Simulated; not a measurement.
# HfO2: P on a Hf site, part 2 of 3

What does P on a Hf site do to the electrons of HfO2 (Pca2_1 host)? The defect is relaxed in a supercell and its densities are compared with the perfect crystal's.

DFT PBE, scalar-relativistic, plane waves, PAW. Earlier steps stand in the parts before.

### 3 Relaxing the defect cell

Atoms within 3.2 Å of the site are nudged at random by about 0.03 Å, and the nearest get small starting moments, so that symmetry and spin can break.

input.yaml: that of step 2 with these lines changed.

```diff
@@ -6,3 +6,3 @@
   atoms:
-    - { symbol: Hf, position: [0.25446, 0.137223, 0.150243] }
+    - { symbol: P, position: [0.2548257955, 0.1384025562, 0.153963092], spin: 0.5 }
     - { symbol: Hf, position: [0.75446, 0.637223, 0.150243] }
@@ -22,3 +22,3 @@
     - { symbol: Hf, position: [0.736981, 0.854217, 0.849757] }
-    - { symbol: O, position: [0.225311, 0.37357, 0.219614] }
+    - { symbol: O, position: [0.2343860596, 0.379233528, 0.2223365424], spin: 0.5 }
     - { symbol: O, position: [0.725311, 0.87357, 0.219614] }
@@ -26,3 +26,3 @@
     - { symbol: O, position: [0.225311, 0.87357, 0.719614] }
-    - { symbol: O, position: [0.975311, 0.005697, 0.101741] }
+    - { symbol: O, position: [0.9701388994, 0.0049856211, 0.0995160335], spin: 0.5 }
     - { symbol: O, position: [0.475311, 0.505697, 0.101741] }
@@ -30,3 +30,3 @@
     - { symbol: O, position: [0.975311, 0.505697, 0.601741] }
-    - { symbol: O, position: [0.476205, 0.11312, 0.097033] }
+    - { symbol: O, position: [0.4777007961, 0.120153986, 0.0990979275] }
     - { symbol: O, position: [0.976205, 0.61312, 0.097033] }
@@ -35,6 +35,6 @@
     - { symbol: O, position: [0.726205, 0.379172, 0.113084] }
-    - { symbol: O, position: [0.226205, 0.879172, 0.113084] }
+    - { symbol: O, position: [0.2279009184, 0.8807235827, 0.116813048], spin: 0.5 }
     - { symbol: O, position: [0.226205, 0.379172, 0.613084] }
     - { symbol: O, position: [0.726205, 0.879172, 0.613084] }
-    - { symbol: O, position: [0.266088, 0.129172, 0.402967] }
+    - { symbol: O, position: [0.2673014598, 0.1228097641, 0.3996790359], spin: 0.5 }
     - { symbol: O, position: [0.766088, 0.629172, 0.402967] }
@@ -42,3 +42,3 @@
     - { symbol: O, position: [0.266088, 0.629172, 0.902967] }
-    - { symbol: O, position: [0.516088, 0.36312, 0.386916] }
+    - { symbol: O, position: [0.5088044904, 0.3607768198, 0.390207577], spin: 0.5 }
     - { symbol: O, position: [0.016088, 0.86312, 0.386916] }
@@ -48,3 +48,3 @@
     - { symbol: O, position: [0.153956, 0.62357, 0.398259] }
-    - { symbol: O, position: [0.153956, 0.12357, 0.898259] }
+    - { symbol: O, position: [0.1577599464, 0.1266891295, 0.9015940315], spin: 0.5 }
     - { symbol: O, position: [0.653956, 0.62357, 0.898259] }
@@ -54,2 +54,4 @@
     - { symbol: O, position: [0.903956, 0.755697, 0.780386] }
+magnetization:
+  spin_polarized: true
 basis:
@@ -67,5 +69,10 @@
   stress: false
-  eigenvalues: true
+  eigenvalues: false
   bader: false
-  write_density: true
+  write_density: false
   volumetric_format: npy
+  populations: true
+relax:
+  adjacent_minimum: "off"
+  max_steps: 30
+  f_tol: 0.05
```

Started as:

```console
$ dft run input.yaml --threads 4 --pin off --max-ram 10240MiB --backend cpu --events-out ev --progress --plain --runs-dir out
```

The program printed:

```text
settings of this run that can trade accuracy for cost: output.eigenvalues: false. Do not mix this run's numbers with those of runs without the same settings; the input reference describes each key
Warning: RAYON_NUM_THREADS=4 ignored (pool sized by the plan → 4); use --threads N
Engine: dft, x86_64-unknown-linux-gnu
Pseudopotentials: kind: paw
Pseudopotential: P, paw, valence charge 5, recommended cutoff 420 eV (normal), P.paw
Pseudopotential: Hf, paw, valence charge 26, recommended cutoff 420 eV (normal), Hf.paw
Pseudopotential: O, paw, valence charge 6, recommended cutoff 420 eV (normal), O.paw
Functional definition: PBE
  parameter kappa = 0.804
  parameter beta = 0.06672455060314922
  exchange = pbe_x(kappa = kappa, mu = beta*pi^2/3)
  correlation = pbe_c(beta = beta)
Crystal: 48 atoms, lattice volume = 525.859 Å³
Basis set: ecut = 420 eV, 10293 PW (Γ), exchange–correlation on 120×120×120 points (8 copies of the dense FFT grid, shifted against one another)
Bands: 355, of which v1, the nominal top of the filled ones, is band 294 counted from 1 (293 counted from 0)
Symmetry: 1 space group operations
Space group: P1 (ITA 1), of the structure as read, at distance tolerance 8.1e-5 Å
Magnetic group: BNS 1.1 (UNI 1), of the structure as read, at distance tolerance 8.1e-5 Å
k-points: 8
Non-local potential: P, projectors of the file, l = 0: 2, l = 1: 2, l = 2: 2
Non-local potential: Hf, projectors of the file, l = 0: 3, l = 1: 2, l = 2: 2, l = 3: 3
Non-local potential: O, projectors of the file, l = 0: 2, l = 1: 2, l = 2: 1
PAW form: soft (Blöchl's): semilocal exchange-correlation on the pseudo side does not see the compensation charge
PAW one-centre angular grid: P, 110 points (default); XC on 64 Gauss nodes
PAW one-centre angular grid: Hf, 590 points (default); XC on 64 Gauss nodes
PAW one-centre angular grid: O, 110 points (default); XC on 64 Gauss nodes
Initial density: superposition of atomic densities (chi_scale 0.1, normalization cell, long waves kept (reshape's long-wave potential 0.34 eV rms))
Starting moments: Σ|m| = 3.5 μB on 7 of 48 sites
Initial wavefunctions: pseudopotential atomic-orbital guess
Functional: x = pbe(κ = 0.804, μ = 0.2195149727645171), c = pbe(β = 0.06672455060314922)
SCF iter   1: F=—  HF=-254825.402025 eV  |F-HF|=—  |Δ(HF+E_count)|=         —  Δρ=5.90e-2 (↑5.90e-2 ↓4.83e-2)  dr2=1.07e2  dr2_m=6.50e-1  M=0.624 μB ∫|m|=1.327 μB  β_m=0.30  ethr=3.10e-3  ⟨swp⟩=5.1  Hψ=17349  notcnv=0  defer=387
Mixer restart at iter 1: flushing history
preconditioner: auto → Resta (q_TF=auto, 2.779 Å⁻¹)  ε∞=5.1  [insulator: Δε(μ)=0.079 eV  Ē_g=18.823 eV  σ=0.050 eV  W_gap=0.60  n_scr=188 (ndim 8)  ℏωp=38.2 eV  f_vac=0.000  D(μ)=5.66/eV (n_scr^D=18)  ε∞_Penn≈5.1]
spin=Collinear: Resta preconditioning applied to the charge; magnetization (m = ρ↑ − ρ↓) channel mixes plain (no charge-response kernel on spin).
SCF iter   2: F=—  HF=-254807.172185 eV  |F-HF|=—  |Δ(HF+E_count)|=    1.82e1  Δρ=3.20e-2 (↑3.20e-2 ↓3.01e-2)  dr2=3.05e1  dr2_m=3.36e-1  M=0.989 μB ∫|m|=1.306 μB  β_m=0.44  ethr=3.10e-3  ⟨swp⟩=2.0  Hψ=9929  notcnv=0  defer=859
SCF iter   3: F=—  HF=-254806.767617 eV  |F-HF|=—  |Δ(HF+E_count)|=   4.05e-1  Δρ=1.56e-2 (↑1.32e-2 ↓1.56e-2)  dr2=4.44e0  dr2_m=7.17e-2  M=1.000 μB ∫|m|=1.135 μB  β_m=0.57  ethr=3.10e-3  ⟨swp⟩=2.8  Hψ=7940  notcnv=0  defer=862
SCF iter   4: F=—  HF=-254809.483248 eV  |F-HF|=—  |Δ(HF+E_count)|=    2.72e0  Δρ=5.10e-3 (↑5.10e-3 ↓4.96e-3)  dr2=4.40e-1  dr2_m=3.65e-3  M=1.000 μB ∫|m|=1.074 μB  β_m=0.61  ethr=7.56e-4  ⟨swp⟩=4.1  Hψ=11525  notcnv=0  defer=866
SCF iter   5: F=—  HF=-254809.584838 eV  |F-HF|=—  |Δ(HF+E_count)|=   1.02e-1  Δρ=2.33e-3 (↑2.25e-3 ↓2.33e-3)  dr2=1.07e-1  dr2_m=6.60e-4  M=1.000 μB ∫|m|=1.063 μB  β_m=0.77  ethr=7.50e-5  ⟨swp⟩=2.0  Hψ=9387  notcnv=0  defer=866
SCF iter   6: F=—  HF=-254809.615997 eV  |F-HF|=—  |Δ(HF+E_count)|=         —  Δρ=5.95e-4 (↑5.60e-4 ↓5.95e-4)  dr2=6.44e-3  dr2_m=4.70e-5  M=1.000 μB ∫|m|=1.059 μB  β_m=0.77  ethr=1.83e-5  ⟨swp⟩=2.1  Hψ=10488  notcnv=0  defer=866
Mixer restart at iter 6: flushing history
SCF iter   7: F=—  HF=-254809.619337 eV  |F-HF|=—  |Δ(HF+E_count)|=   3.34e-3  Δρ=4.58e-4 (↑4.58e-4 ↓4.56e-4)  dr2=4.15e-3  dr2_m=8.74e-6  M=1.000 μB ∫|m|=1.058 μB  β_m=0.65  ethr=1.10e-6  ⟨swp⟩=2.8  Hψ=10410  notcnv=0  defer=866
SCF iter   8: F=—  HF=-254809.617335 eV  |F-HF|=—  |Δ(HF+E_count)|=   2.00e-3  Δρ=1.98e-4 (↑1.90e-4 ↓1.98e-4)  dr2=1.05e-3  dr2_m=4.01e-6  M=1.000 μB ∫|m|=1.058 μB  β_m=0.82  ethr=7.06e-7  ⟨swp⟩=2.0  Hψ=10371  notcnv=0  defer=866
SCF iter   9: F=—  HF=-254809.617987 eV  |F-HF|=—  |Δ(HF+E_count)|=   6.53e-4  Δρ=1.04e-4 (↑1.04e-4 ↓1.04e-4)  dr2=2.04e-4  dr2_m=1.52e-7  M=1.000 μB ∫|m|=1.057 μB  β_m=0.75  ethr=1.79e-7  ⟨swp⟩=2.0  Hψ=10333  notcnv=0  defer=866
SCF iter  10: F=—  HF=-254809.618034 eV  |F-HF|=—  |Δ(HF+E_count)|=   4.67e-5  Δρ=3.56e-5 (↑3.53e-5 ↓3.56e-5)  dr2=2.50e-5  dr2_m=1.48e-8  M=1.000 μB ∫|m|=1.057 μB  β_m=0.84  ethr=3.47e-8  ⟨swp⟩=2.4  Hψ=9432  notcnv=0  defer=866
SCF iter  11: F=-254809.618041 eV  HF=-254809.618047 eV  |F-HF|=5.83e-6  |Δ(HF+E_count)|=   1.24e-5  Δρ=2.31e-5 (↑2.17e-5 ↓2.31e-5)  dr2=8.69e-6  dr2_m=1.87e-8  M=1.000 μB ∫|m|=1.057 μB  ethr=4.27e-9  ⟨swp⟩=1.7  Hψ=16666  notcnv=0
SCF 1 converged in 11 iterations: F = -254809.618041 eV  dr2 = 8.69e-6
relax step   1: F+E_penalty+E_count = -254809.61804071 eV  Δ(F+E_penalty+E_count) = +0.000e0 eV  max|allowed force component| = 1.410e0 eV/Å  Δτ_max = 0.0000 Å  (11 SCF iters, dr2 threshold 6.25e-5 eV, accepted)
[... 13 lines left out ...]
relax step   2: F+E_penalty+E_count = -254810.15148208 eV  Δ(F+E_penalty+E_count) = -5.334e-1 eV  max|allowed force component| = 1.602e0 eV/Å  Δτ_max = 0.0986 Å  (6 SCF iters, dr2 threshold 1.00e-4 eV, accepted)
[... 21 lines left out ...]
relax step   4: F+E_penalty+E_count = -254811.29632244 eV  Δ(F+E_penalty+E_count) = -6.170e-1 eV  max|allowed force component| = 1.032e0 eV/Å  Δτ_max = 0.1949 Å  (7 SCF iters, dr2 threshold 1.00e-4 eV, accepted)
[... 21 lines left out ...]
relax step   6: F+E_penalty+E_count = -254812.11647527 eV  Δ(F+E_penalty+E_count) = -1.535e-1 eV  max|allowed force component| = 1.811e0 eV/Å  Δτ_max = 0.2000 Å  (7 SCF iters, dr2 threshold 1.00e-4 eV, accepted)
[... 22 lines left out ...]
relax step   8: F+E_penalty+E_count = -254812.21863778 eV  Δ(F+E_penalty+E_count) = -7.811e-3 eV  max|allowed force component| = 6.000e-2 eV/Å  Δτ_max = 0.0166 Å  (8 SCF iters, accepted)
[... 10 lines left out ...]
relax step   9: F+E_penalty+E_count = -254812.21931626 eV  Δ(F+E_penalty+E_count) = -6.785e-4 eV  max|allowed force component| = 2.311e-2 eV/Å  Δτ_max = 0.0092 Å  (7 SCF iters, accepted)
SCF converged after 7 iterations
Magnetization: 1.0000 μB (294.0000 up, 293.0000 down)
Absolute magnetization: 1.0485 μB (∫|ρ↑−ρ↓|, with the PAW one-centre terms)
Spin contamination: 0.0021 ħ² per cell (⟨S²⟩ above its minimum at these occupations)
Per-site moments (μB) at R_I (Å): [(0.13807780935723588, 0.66051412819717), (0.0005066825836817375, 0.8371966731113238), (-1.638656290042819e-5, 0.8283433335173337), (0.00027384470287864605, 0.8356921552047403), (0.0013906543863073356, 0.8370952107744438), (0.0007924310839413811, 0.8511983756713492), (0.0004769286570411039, 0.8332712631708069), (0.0021638855004677215, 0.8367114615615286), (0.003512588760870641, 0.855777300658134), (0.0007825248035723024, 0.8387038282088282), (0.0025074599086786845, 0.8429901005547596), (0.001324676794127446, 0.8213206333227026), (0.0004814114942369921, 0.8401985978549561), (0.0018004125021616165, 0.8422051535996957), (0.0007333615757604624, 0.828577032991996), (0.0010281542607270607, 0.8526784003484585), (0.05614474405005203, 0.6743507263354304), (0.0011895773899406646, 0.8566926060602328), (0.0014432682182133258, 0.8429901005547596), (0.0011428418950381121, 0.8213206333227026), (0.03282005811675059, 0.6644582599573707), (0.0005041907738414928, 0.828577032991996), (0.0010615583381322561, 0.8422051535996957), (0.00039804748558489196, 0.8540175112900663), (0.00854391422597173, 0.8387038282088282), (0.0022706412782636676, 0.8717202691150776), (0.004957555461905704, 0.8732870507918141), (0.0017372670081817845, 0.8679519228393383), (0.0025800574886133214, 0.8722851838206291), (0.08368315848305409, 0.8692702548677694), (0.0007578208428267956, 0.8694065735967564), (0.0009242701428396198, 0.8724391557053315), (0.058091746778544284, 0.859535325428603), (0.0012450950829968701, 0.8490513186499438), (5.509787267172302e-5, 0.882539062253643), (0.002359046926673936, 0.8733488695874979), (0.018669971954180645, 0.8401985978549561), (0.003106532377370577, 0.8820128217589063), (0.001962405285044648, 0.870848074989888), (0.0005465670836710902, 0.8526784003484585), (0.0007417802499254133, 0.8283433335173337), (0.0031469801722381857, 0.8356921552047403), (0.07839588402083002, 0.66051412819717), (0.0003264940132661489, 0.8371966731113238), (0.0024615928937250266, 0.8370952107744438), (0.009960966510632257, 0.8511983756713492), (0.004210940521555204, 0.8332712631708069), (0.0011012886783349513, 0.8367114615615286)]
Free energy (F): -254812.219316 eV
Harris-Foulkes:  -254812.219316 eV  (|F-HF|=5.30e-9)
Internal energy: -254812.219316 eV  (E = F + TS)
E sigma→0 (E₀):  -254812.219316 eV
Fermi energy:    16.400389 eV
--- Per-component energies (eV) ---
  E_band       = 443.446627
  E_kinetic    = 12040.901744
  E_local      = -91680.471699  (includes V_loc(G=0)·N_el)
  E_nonlocal   = -17072.115699
  E_hartree    = 42013.864826
  E_xc         = -6935.631392
  E_vxc        = -7084.474618  (∫ρ·V_xc dr)
  E_paw        = -109543.888769  (= ΣΔE_a)
  E_vpaw       = 20211.794571  (= ΣTr[D̂ρ^β])
  E_aug_tail   = 0.079245  (compensation charges beyond the density's cutoff)
  E_ewald      = -83634.957572
  E_smearing   = -0.000000  (= −TS)
  E_closure    = -0.000000  (closes the sum)
  Σ components = -254812.219316   (vs F -254812.219316, Δ=0.00e0)
--- Forces (eV/Å), atoms counted from 1 ---
  atom   1  P      0.00063878    -0.00867137     0.02310797
  atom   2  Hf    -0.00359443     0.00029671    -0.00201463
  atom   3  Hf    -0.00135507     0.00681919    -0.00036064
  atom   4  Hf     0.00329106    -0.00159963     0.00022378
  atom   5  Hf     0.00528381    -0.00306397     0.00414907
  atom   6  Hf    -0.00669862     0.00008846    -0.00070792
  atom   7  Hf     0.00190713     0.00248724    -0.00168939
  atom   8  Hf     0.00273591    -0.00308480    -0.00082449
  atom   9  Hf    -0.01672720     0.00433862     0.00049092
  atom  10  Hf     0.00240325    -0.00114860     0.00081122
  atom  11  Hf    -0.00215933    -0.00256168     0.00642163
  atom  12  Hf     0.01746413     0.00280876     0.00200464
  atom  13  Hf     0.00277772    -0.00214734     0.00201354
  atom  14  Hf    -0.00342459    -0.00410218     0.00396657
  atom  15  Hf     0.00747743     0.00231475     0.00166132
  atom  16  Hf    -0.00328740     0.00532181     0.00818322
  atom  17  O      0.00415039    -0.00704086     0.00524169
  atom  18  O      0.00346973    -0.00592427     0.00015416
  atom  19  O     -0.00082016    -0.00131567    -0.00188915
  atom  20  O     -0.00889435     0.00810484    -0.00203889
  atom  21  O     -0.00328989    -0.00225077    -0.00483151
  atom  22  O      0.00158002    -0.00233394    -0.00035318
  atom  23  O      0.00123073    -0.00161183    -0.00135324
  atom  24  O     -0.00008509     0.00143525     0.00486692
  atom  25  O     -0.00317614    -0.00071093     0.00274630
  atom  26  O     -0.00216301     0.00047155     0.00270841
  atom  27  O     -0.00264205    -0.00252510    -0.00183386
  atom  28  O      0.00273242     0.00118164    -0.00195495
  atom  29  O      0.00332327    -0.00260340    -0.00292087
  atom  30  O     -0.00511159     0.00501548    -0.00117626
  atom  31  O     -0.00016503     0.00101516    -0.00194829
  atom  32  O      0.00018998     0.00198165    -0.00087173
  atom  33  O      0.00239954     0.01215704    -0.00427671
  atom  34  O     -0.00391784    -0.00247038    -0.00921183
  atom  35  O      0.00483586     0.00107694     0.00147542
  atom  36  O     -0.00266505    -0.00082492     0.00136954
  atom  37  O      0.00046882     0.00113846    -0.00682859
  atom  38  O     -0.00044733    -0.00221362    -0.00172756
  atom  39  O     -0.00058825     0.00008183     0.00003817
  atom  40  O      0.00318684     0.00153280    -0.00256732
  atom  41  O     -0.00162898    -0.00386691    -0.00194611
  atom  42  O      0.00525258     0.00297061     0.00262939
  atom  43  O     -0.00199392    -0.00169006    -0.01678745
  atom  44  O      0.00175777     0.00126754    -0.00159662
  atom  45  O     -0.00010287    -0.00129587    -0.00160074
  atom  46  O      0.00178120    -0.00139315    -0.00303658
  atom  47  O     -0.00470213     0.00200735     0.00420729
  atom  48  O     -0.00072136     0.00059067    -0.00218518
  max |Σ_I F_I| component: 6.25e-5 eV/Å
--- Relaxed structure (9 steps of the walk, 9 accepted, 0 SCFs on fresh bases) ---
  F+E_penalty+E_count = -254812.21931626 eV   max|allowed force component| = 2.311e-2 eV/Å
  atoms:
    - { symbol: P, position: [0.18640559024856523, 0.1396194935098284, 0.1201396519109109] }
    - { symbol: Hf, position: [0.7591166992651348, 0.643421108983683, 0.1505232922778062] }
    - { symbol: Hf, position: [0.7565429547212021, 0.14053556615042392, 0.6552272513924591] }
    - { symbol: Hf, position: [0.24782727811511426, 0.6331680901232872, 0.6427532319462903] }
    - { symbol: Hf, position: [0.01154530655801117, 0.11136108363202687, 0.38070788808566447] }
    - { symbol: Hf, position: [0.511938155177856, 0.6019540952631629, 0.3700174838127137] }
    - { symbol: Hf, position: [0.5058966893045993, 0.10391374366092798, 0.8678309068047381] }
    - { symbol: Hf, position: [0.009649527519488027, 0.6098715099272694, 0.8699094996031167] }
    - { symbol: Hf, position: [0.9809584513562565, 0.3938968127097204, 0.13313099733420192] }
    - { symbol: Hf, position: [0.4855087547322776, 0.8885667808710964, 0.12983885180770408] }
    - { symbol: Hf, position: [0.48807764021878086, 0.38369476061072627, 0.6283487114929676] }
    - { symbol: Hf, position: [0.9863115374713733, 0.8807183851692593, 0.6314766849497416] }
    - { symbol: Hf, position: [0.7281012005363002, 0.3476735356217205, 0.3454582077949991] }
    - { symbol: Hf, position: [0.24226869918346208, 0.8635704218584368, 0.34257160021337896] }
    - { symbol: Hf, position: [0.24333418247755775, 0.36383845824070227, 0.8551821542795379] }
    - { symbol: Hf, position: [0.7235759215688613, 0.8457711769576688, 0.8369024737591529] }
    - { symbol: O, position: [0.21876288920700548, 0.3467852237486306, 0.2153733677716646] }
    - { symbol: O, position: [0.7336908220065952, 0.8811421239891369, 0.21597958859994806] }
    - { symbol: O, position: [0.7283385321218349, 0.37186796228253094, 0.7352575442352821] }
    - { symbol: O, position: [0.2235841906926234, 0.8729347130176075, 0.7245786791873817] }
    - { symbol: O, position: [0.9861942992642321, 0.015565285944294294, 0.09504141640561076] }
    - { symbol: O, position: [0.4788732368467348, 0.504260253180146, 0.10497845223126129] }
    - { symbol: O, position: [0.47676049462016806, 0.005622189684281839, 0.6000781706868884] }
    - { symbol: O, position: [0.973080068731598, 0.5020210293833252, 0.6020568564624782] }
    - { symbol: O, position: [0.5008860107209494, 0.11240395205456208, 0.09943627214564865] }
    - { symbol: O, position: [0.9752295054686207, 0.622257205304681, 0.09798488307566289] }
    - { symbol: O, position: [0.9856833919497741, 0.1152171088805359, 0.6115477649820921] }
    - { symbol: O, position: [0.4670233242424061, 0.6106975525541489, 0.5908991008472784] }
    - { symbol: O, position: [0.7292721683963899, 0.38198222232485646, 0.10974301135203851] }
    - { symbol: O, position: [0.2263113812075208, 0.8777676326629884, 0.10323318533241732] }
    - { symbol: O, position: [0.2283006457184999, 0.38038966858029044, 0.6169635990385893] }
    - { symbol: O, position: [0.7215204413993499, 0.8743529406200955, 0.6063015888527457] }
    - { symbol: O, position: [0.2631073930599117, 0.13149096407211908, 0.4016802295366819] }
    - { symbol: O, position: [0.7721527580041125, 0.6331138804905727, 0.4000665633719924] }
    - { symbol: O, position: [0.7686705588367232, 0.12427596677383841, 0.9053993234112007] }
    - { symbol: O, position: [0.2689731577452499, 0.6254908187176931, 0.9017511702398924] }
    - { symbol: O, position: [0.545582597942723, 0.3881133427192123, 0.41986525519320184] }
    - { symbol: O, position: [0.02181584233566916, 0.8671694984968126, 0.3907068867276935] }
    - { symbol: O, position: [0.024033085460949455, 0.36768591779219695, 0.8993851407150788] }
    - { symbol: O, position: [0.5089325237192068, 0.8546084896961007, 0.8773604918500321] }
    - { symbol: O, position: [0.6593864909570515, 0.12191703859761682, 0.403039917746494] }
    - { symbol: O, position: [0.15718237254280104, 0.6250903602193684, 0.3930310063740837] }
    - { symbol: O, position: [0.14408846670446096, 0.1166123989460886, 0.9197624437580956] }
    - { symbol: O, position: [0.6496640841518665, 0.623314950012082, 0.8954310127148405] }
    - { symbol: O, position: [0.9174785482285477, 0.2635111075266975, 0.28659176488289584] }
    - { symbol: O, position: [0.40024042778065316, 0.7483281327141861, 0.2759797420084783] }
    - { symbol: O, position: [0.39364879638110184, 0.2474541059002567, 0.780340838281355] }
    - { symbol: O, position: [0.8936752706998291, 0.7481039272231065, 0.773486132315615] }
--- Löwdin populations: 48 sites ---
  site symbol       q [e]    m [muB]
     0      P      3.3494     0.5335
     1     Hf     24.5880     0.0015
     2     Hf     24.5960     0.0003
     3     Hf     24.5838     0.0006
     4     Hf     24.5773     0.0044
     5     Hf     24.5706     0.0014
     6     Hf     24.5929     0.0013
     7     Hf     24.5894     0.0056
     8     Hf     24.5930     0.0115
     9     Hf     24.5750     0.0017
    10     Hf     24.5789     0.0072
    11     Hf     24.5809     0.0061
    12     Hf     24.5733     0.0000
    13     Hf     24.5797     0.0051
    14     Hf     24.5875     0.0039
    15     Hf     24.5810     0.0057
    16      O      6.7038     0.0569
    17      O      6.6824     0.0011
    18      O      6.6647     0.0017
    19      O      6.6518     0.0013
    20      O      6.6969     0.0329
    21      O      6.6583     0.0006
    22      O      6.6713     0.0013
    23      O      6.6814     0.0004
    24      O      6.6198     0.0070
    25      O      6.6489     0.0025
    26      O      6.6601     0.0045
    27      O      6.6488     0.0023
    28      O      6.6496     0.0036
    29      O      6.6544     0.0813
    30      O      6.6472     0.0010
    31      O      6.6551     0.0008
    32      O      6.6481     0.0562
    33      O      6.6380     0.0016
    34      O      6.6715    -0.0001
    35      O      6.6510     0.0027
    36      O      6.6549     0.0161
    37      O      6.6650     0.0033
    38      O      6.6725     0.0017
    39      O      6.6465     0.0005
    40      O      6.6554     0.0009
    41      O      6.6649     0.0031
    42      O      6.7069     0.0876
    43      O      6.6696     0.0004
    44      O      6.6792     0.0027
    45      O      6.6841     0.0114
    46      O      6.6786     0.0049
    47      O      6.6601     0.0015
  spilling = 0.002832 (of n_electrons = 587.000000)
settings of this run that can trade accuracy for cost: output.eigenvalues: false. Do not mix this run's numbers with those of runs without the same settings; the input reference describes each key
```

Run time: 7.8 min. Hardware: 4 threads of Intel Xeon Platinum 8488C (Sapphire Rapids), shared host; peak memory 4.8 GiB.

```tsv
step	energy from step 1 (eV)	largest force component (eV/Å)
1	0.000	1.410
2	-0.533	1.602
3	-1.061	1.991
4	-1.678	1.032
5	-2.345	1.020
6	-2.498	1.811
7	-2.593	0.183
8	-2.601	0.060
9	-2.601	0.023
```

[end of part 2 of 3]
